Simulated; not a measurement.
# HfH2: response to strain, part 2 of 2

Aim: deform HfH2 (equal xx and yy strain of -1 %) and compute stress, forces and field gradients with LAPW, PAW and all-electron datasets made for the crystal.

DFT LDA; a database cell (COD). «Crystal datasets» are all-electron PAW datasets made for this crystal. Earlier steps stand in the parts before.

## Step 5: Datasets made for this crystal

File input.yaml:

```yaml
crystal:
  lattice:
    - [-1.72161, 1.72161, 2.1805]
    - [1.72161, -1.72161, 2.1805]
    - [1.72161, 1.72161, -2.1805]
  atoms:
    - { symbol: Hf, position: [0.0, 0.0, 0.0] }
    - { symbol: H, position: [0.75, 0.25, 0.5] }
    - { symbol: H, position: [0.25, 0.75, 0.5] }
kpoints:
  mp_grid: { grid: [12, 12, 12] }
scf:
  occupations: { method: fermi_dirac, width: 0.03 }
hamiltonian:
  xc: lda
  pseudopotentials: { kind: all_electron, datasets: crystal }
output:
  forces: true
  stress: true
  eigenvalues: true
  efg: { contact_densities: true }
```

The run is started by

```
dft run input.yaml --threads 1 --pin off --max-ram 4096MiB --backend cpu --events-out ev --progress --plain --runs-dir out
```

The log of the run:

```text
hamiltonian.pseudopotentials.datasets: crystal makes datasets for this crystal and solves the spheres of its atoms anew in each pass: cutoff 420.0 eV, the density's 1680.0 eV; for an error of 0.50 meV an atom under PBE, 1.5 meV for the cell; an energy difference from a run of another recipe may be off by several times the error for the cell, under r2SCAN by more, where some 0.1 meV an atom stays at smaller errors; H in spheres of 0.661 Å, 1 of its electrons in bands; Hf in spheres of 1.376 Å, 26 of its electrons in bands
band count auto-derived: 20 (N_el = 28.0; filled up to band 14; 18 by the electrons, moments and atoms)
Hf: output.efg is read without spin–orbit coupling, which moves field gradients at and beside such atoms by some per cent and up to a factor of two; PAW files take it under magnetization.noncollinear and magnetization.spin_orbit
Engine: dft
Pseudopotentials: kind: all_electron
Pseudopotential: Hf, paw, valence charge 26, recommended cutoff 420 eV (normal), Koelling and Harmon's equation, gaussian nucleus
Pseudopotential: H, paw, valence charge 1, recommended cutoff 420 eV (normal), Koelling and Harmon's equation, gaussian nucleus
Functional definition: SPW92
  exchange = slater_x
  correlation = pw_c
Crystal: 3 atoms, lattice volume = 25.851 Å³
Basis set: ecut = 420 eV, 519 PW (Γ)
Bands: 20, of which v1, the nominal top of the filled ones, is band 14 counted from 1 (13 counted from 0)
Symmetry: 16 space group operations
Space group: I4/mmm (ITA 139), of the structure as read, at distance tolerance 3.0e-5 Å
k-points: 163 of 1728
Non-local potential: Hf, projectors of the file, l = 0: 2, l = 1: 2, l = 2: 2, l = 3: 2
Non-local potential: H, projectors of the file, l = 0: 1, l = 1: 1
PAW form: soft (Blöchl's): semilocal exchange-correlation on the pseudo side does not see the compensation charge
PAW one-centre angular grid: Hf, 590 points (default); XC on its mesh's 1825 points in the sphere
PAW one-centre angular grid: H, 110 points (default); XC on its mesh's 2021 points in the sphere
Initial density: superposition of atomic densities (neutral atoms: chi_scale 0, normalization atom)
Initial wavefunctions: pseudopotential atomic-orbital guess
Functional: x = slater, c = lda
iter 1 solved again at ethr=4.79e-3 eV; its pass at ethr=1.00e-1 eV (dr2=1.34e0 eV) is discarded
SCF iter   1: F=—  HF=-410039.460525 eV  |F-HF|=—  |Δ(HF+E_count)|=         —  Δρ=7.55e-2  dr2=1.37e0  ethr=4.79e-3  ⟨swp⟩=2.0  Hψ=16275  notcnv=0
preconditioner: auto → Kerker (q_TF=auto, 2.765 Å⁻¹)  [metal: Δε(μ)=0.025 eV  Ē_g=19.938 eV  σ=0.030 eV  W_gap=0.20  n_scr=12 (ndim 8)  ℏωp=37.2 eV  f_vac=0.000  D(μ)=0.69/eV (n_scr^D=0)]
SCF iter   2: F=—  HF=-410039.113840 eV  |F-HF|=—  |Δ(HF+E_count)|=   3.47e-1  Δρ=4.45e-2  dr2=5.18e-1  ethr=4.79e-3  ⟨swp⟩=2.1  Hψ=6539  notcnv=0  defer=3
iter 3 solved again at ethr=3.55e-5 eV; its pass at ethr=1.85e-3 eV (dr2=9.93e-3 eV) is discarded
SCF iter   3: F=—  HF=-410038.910509 eV  |F-HF|=—  |Δ(HF+E_count)|=   2.03e-1  Δρ=7.27e-3  dr2=9.91e-3  ethr=3.55e-5  ⟨swp⟩=2.0  Hψ=15080  notcnv=0
SCF iter   4: F=—  HF=-410038.920648 eV  |F-HF|=—  |Δ(HF+E_count)|=   1.01e-2  Δρ=1.79e-3  dr2=6.63e-4  ethr=3.54e-5  ⟨swp⟩=3.1  Hψ=7486  notcnv=0  defer=3
SCF iter   5: F=—  HF=-410038.920349 eV  |F-HF|=—  |Δ(HF+E_count)|=   2.99e-4  Δρ=1.31e-3  dr2=4.46e-4  ethr=2.37e-6  ⟨swp⟩=3.0  Hψ=8682  notcnv=0
SCF iter   6: F=—  HF=-410038.919850 eV  |F-HF|=—  |Δ(HF+E_count)|=   4.98e-4  Δρ=3.73e-4  dr2=3.09e-5  ethr=1.59e-6  ⟨swp⟩=3.0  Hψ=10112  notcnv=0
SCF iter   7: F=—  HF=-410038.919830 eV  |F-HF|=—  |Δ(HF+E_count)|=   2.04e-5  Δρ=1.45e-4  dr2=6.16e-6  ethr=1.10e-7  ⟨swp⟩=3.0  Hψ=7220  notcnv=0
SCF iter   8: F=—  HF=-410038.919832 eV  |F-HF|=—  |Δ(HF+E_count)|=   1.45e-6  Δρ=3.82e-5  dr2=4.60e-7  ethr=2.20e-8  ⟨swp⟩=2.3  Hψ=5653  notcnv=0
SCF iter   9: F=—  HF=-410038.919831 eV  |F-HF|=—  |Δ(HF+E_count)|=   1.71e-7  Δρ=1.88e-5  dr2=1.31e-7  ethr=1.64e-9  ⟨swp⟩=3.0  Hψ=6743  notcnv=0
SCF iter  10: F=-410038.919831 eV  HF=-410038.919831 eV  |F-HF|=1.24e-8  |Δ(HF+E_count)|=   3.75e-8  Δρ=5.94e-6  dr2=1.25e-8  ethr=4.68e-10  ⟨swp⟩=3.0  Hψ=5950  notcnv=0
SCF 1 converged in 10 iterations: F = -410038.919831 eV  dr2 = 1.25e-8
  Residual-converged pass: ⟨swp⟩=2.8  Hψ=5578  notcnv=0  max |occ|·‖R‖ = 6.4e-6 eV (tolerance 6.5e-6 eV)  dr2=1.25e-8  dr2_onsite=1.43e-8  max |Δocc| = 8.8e-11
SCF converged after 10 iterations
Free energy (F): -410038.919831 eV
Harris-Foulkes:  -410038.919831 eV  (|F-HF|=1.24e-8)
Internal energy: -410038.917746 eV  (E = F + TS)
E sigma→0 (E₀):  -410038.918789 eV
Entropy (-TS):   -0.002085 eV (-0.695 meV/atom)
Past the cutoff: the bands carry plane waves up to 1.75 times it, of which those up to 1.5 times it add -0.000154 eV an atom, each by itself; the spheres take 0.000158 eV an atom off the energy for waves past 1.75 times it
By the cutoff:   a pressure is off by up to 0.008 GPa (1.2 times the spheres' own share and the shells' term, over an atom's volume, and 0.004 GPa: a bound that held against runs at twice the plane waves)
Past the cutoffs: a stress includes 0.0023 GPa for waves and charges beyond them, in addition to the slope of what the spheres take
In the spheres:  the bands' charges fall short by 4.0e-6 e at most (sound up to 1e-3)
Fermi energy:    18.592215 eV
--- Per-component energies (eV) ---
  The terms above E_closure are by the made datasets' own strengths, without shells solved beside the bands.
--- Forces (eV/Å), atoms counted from 1 ---
  atom   1  Hf    -0.00000000     0.00000000    -0.00000000
  atom   2  H      0.00000000     0.00000000     0.00000000
  atom   3  H      0.00000000     0.00000000     0.00000000
  max |Σ_I F_I| component: 3.90e-18 eV/Å
--- Stress (GPa, compression-positive) ---
       -4.894684       0.000000       0.000000
        0.000000      -4.894684       0.000000
        0.000000       0.000000      -6.738153
  P = ⅓ Tr σ = -5.5092 GPa (-55.092 kbar)
--- PAW observables at the nuclei: V_zz in 10²¹ V/m², potentials from the cell's mean, atoms counted from 1 ---
  atom   1  Hf V_zz =    -3.399514   η = 0.0000   by run symmetry: allowed
            electrostatic potential = -14175.994797 V   contact ρ = 7496462.814380 e/Å³
  atom   2  H  V_zz =    -0.004042   η = 0.0000   by run symmetry: allowed
            electrostatic potential = -51.156057 V   contact ρ = 2.847708 e/Å³
  atom   3  H  V_zz =    -0.004042   η = 0.0000   by run symmetry: allowed
            electrostatic potential = -51.156057 V   contact ρ = 2.847708 e/Å³
--- Band table (eV; the first three rows and the last of 163) ---
  k-point 0: bands = ["-43.7624", "-12.2426", "-12.2426", "-12.1868", "6.1261", "6.2392", "6.2392", "6.2482", "6.2741", "6.2741", "6.3014", "7.3203", "17.5942", "18.1017", "18.1017", "18.8245", "20.5353", "21.8113"]
  k-point 1: bands = ["-43.7594", "-12.2865", "-12.2506", "-12.2022", "6.1326", "6.2374", "6.2411", "6.2493", "6.2710", "6.2716", "6.2982", "7.5701", "16.0737", "18.3076", "18.9461", "19.8831", "20.2561", "21.6853"]
  k-point 2: bands = ["-43.7513", "-12.4037", "-12.2724", "-12.2442", "6.1511", "6.2354", "6.2464", "6.2519", "6.2631", "6.2651", "6.2898", "8.2877", "14.6108", "18.9167", "19.2245", "19.3160", "21.7895", "22.1103"]
  k-point 162: bands = ["-43.7034", "-12.7700", "-12.5171", "-12.5171", "6.2274", "6.2332", "6.2348", "6.2348", "6.2556", "6.2796", "6.2796", "10.9223", "14.3723", "14.7301", "23.2277", "23.3516", "23.3516", "24.4434"]
```

It took 24 s on 1 thread of Arm Neoverse V2, shared host; peak memory 0.75 GiB.

Read from it: pressure -5.51 GPa; no gap; Vzz Hf1 -3.40 (η = 0.00), H2 0.00 (η = 0.00) (10²¹ V/m²).

## Step 6: Stress and forces compared

Stress (GPa, compression positive):

| method | xx | yy | zz | yz | xz | xy |
| --- | --- | --- | --- | --- | --- | --- |
| LAPW | -4.89 | -4.89 | -6.74 | 0.00 | 0.00 | 0.00 |
| PAW | -4.93 | -4.93 | -6.76 | 0.00 | 0.00 | 0.00 |
| crystal datasets | -4.89 | -4.89 | -6.74 | 0.00 | 0.00 | 0.00 |

| method | pressure (GPa) | Vzz Hf1 (10²¹ V/m²) | Vzz H2 (10²¹ V/m²) | SCF cycles, by the record's count |
| --- | --- | --- | --- | --- |
| LAPW | -5.51 | – | – | 9 |
| PAW | -5.54 | -3.18 | 0.00 | 7 |
| crystal datasets | -5.51 | -3.40 | 0.00 | 10 |

## Step 7: Outcome

What follows sums up all 2 parts.

| quantity | value |
| --- | --- |
| pressure | LAPW -5.51, PAW -5.54, crystal datasets -5.51 GPa |
| largest shear or deviatoric stress (LAPW) | 1.23 GPa |

**Reading.** The largest part of the stress beyond the pressure is 1.23 GPa in size, in the zz component; the atoms are carried along and not relaxed. No run of the undeformed cell stands beside it, so pressure and stress hold what the given cell had before the change, as far as its symmetry allows. PAW: stress within 0.04 GPa of LAPW. Crystal datasets: stress within 0.01 GPa of LAPW. Spin-orbit coupling is left out, though the cell holds Hf; in elements this heavy it can shift bands and gaps by tenths of an eV.
